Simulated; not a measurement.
BiTeBr: the effect of functional

The system is BiTeBr.

```
Bi Te Br
1.0
     4.28070    0.00000    0.00000
    -2.14035    3.70720    0.00000
     0.00000    0.00000    6.76208
Bi Te Br
1 1 1
Direct
  0.00000 0.00000 0.00615
  0.33333 0.66667 0.26093
  0.66667 0.33333 0.73292
```

The cell is a database's computed one.

The cell isn't the ideal one: volume scaled by 0.98.

Alike in all runs:

```yaml
Program: an electronic-structure code
Task: single point
Potentials_or_basis: all-electron LAPW, scalar-relativistic
Cutoff: 197 eV (chosen from the basis error)
Basis_error_allowed: 0.002 eV/atom
k_mesh: 7 × 7 × 4
Occupations: fermi-dirac, width 0.05 eV
Spin: no spin polarisation
```

One run gave: gap on the mesh 1.22 eV; pressure -0.3 GPa; largest force 0.11 eV/Å. Which functional did it use?
A. r2SCAN
B. PBEsol
C. LDA

B.

```tsv
functional	gap on the mesh (eV)	pressure (GPa)	largest force (eV/Å)
LDA	1.15	-1.5	0.08
PBEsol	1.22	-0.3	0.11
r2SCAN	1.58	1.0	0.14
```

Caveats: spin-orbit coupling is left out, which as a rule narrows the gap of such compounds by several tenths of an eV; an odd mesh through Γ misses points on the zone boundary, where band edges often lie; this functional lacks dispersion, which binds the layers, so the pressure and a relaxed spacing across them are unreliable (some runs).

Wall times with 3 atoms in the input: LDA single point, 21 s; PBEsol single point, 21 s; r2SCAN single point, 26 s. They ran on 2 threads of Arm Neoverse V2. The times give a sense of scale, and aren't a controlled comparison. The hosts were shared with other jobs. The program was a development build.
